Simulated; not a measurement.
# Co3W: the cost of one run

Computed with an electronic-structure code (DFT PBE, scalar-relativistic, plane waves, PAW, unless a step's input says otherwise).

**1. The structure to begin with**

It takes space group P6_3/mmc (No. 194, hexagonal). Conventional cell: a = 5.120 Å, b = 5.120 Å, c = 4.120 Å, α = 90.00°, β = 90.00°, γ = 120.00°. Around Co (site symmetry mm2) lie 4 W at 2.53 to 2.56 Å and 8 Co at 2.54 to 2.57 Å. W (site symmetry -6m2) is surrounded by 12 Co at 2.53 to 2.56 Å.

Coordinates:

```cif
data_structure
_symmetry_space_group_name_H-M 'P6_3/mmc'
_symmetry_Int_Tables_number 194
_cell_length_a 5.1200
_cell_length_b 5.1200
_cell_length_c 4.1200
_cell_angle_alpha 90.000
_cell_angle_beta 90.000
_cell_angle_gamma 120.000
_cell_volume 93.53
loop_
_atom_site_label
_atom_site_type_symbol
_atom_site_symmetry_multiplicity
_atom_site_Wyckoff_symbol
_atom_site_fract_x
_atom_site_fract_y
_atom_site_fract_z
_atom_site_occupancy
Co1 Co 6 h 0.83300 0.66600 0.25000 1
W1 W 2 c 0.33333 0.66667 0.25000 1
```

The structure comes from the Crystallography Open Database.

(A quick probe on a coarse mesh, which set the mesh and smearing, is not shown.)

**3. Reference: the cell as listed**

The input, input.yaml:

```yaml
crystal:
  lattice:
    - [5.12, 0.0, 0.0]
    - [-2.56, 4.4340500674, 0.0]
    - [0.0, 0.0, 4.12]
  atoms:
    - { symbol: Co, position: [0.833, 0.666, 0.25], spin: 0.44 }
    - { symbol: Co, position: [0.167, 0.833, 0.75], spin: 0.44 }
    - { symbol: Co, position: [0.334, 0.167, 0.25], spin: 0.44 }
    - { symbol: Co, position: [0.167, 0.334, 0.75], spin: 0.44 }
    - { symbol: Co, position: [0.833, 0.167, 0.25], spin: 0.44 }
    - { symbol: Co, position: [0.666, 0.833, 0.75], spin: 0.44 }
    - { symbol: W, position: [0.3333333333, 0.6666666667, 0.25], spin: -0.15 }
    - { symbol: W, position: [0.6666666667, 0.3333333333, 0.75], spin: -0.15 }
basis:
  ecutwfc: 420
kpoints:
  mp_grid: { grid: [12, 12, 10] }
hamiltonian:
  xc: pbe
scf:
  occupations: { method: gaussian, width: 0.1 }
output:
  forces: true
  stress: true
  eigenvalues: true
  populations: true
  write_density: true
  write_potential: true
  elf: true
  volumetric_format: npy
magnetization:
  spin_polarized: true
```

Run with:

```sh
$ dft run input.yaml --threads 1 --pin off --max-ram 2560MiB --backend cpu --events-out ev --progress --plain --runs-dir out
```

Q: Estimate wall time and peak memory on 1 thread of Intel Xeon Platinum 8488C (Sapphire Rapids), shared host.

About 2.7 min, with a peak of 1.4 GiB.
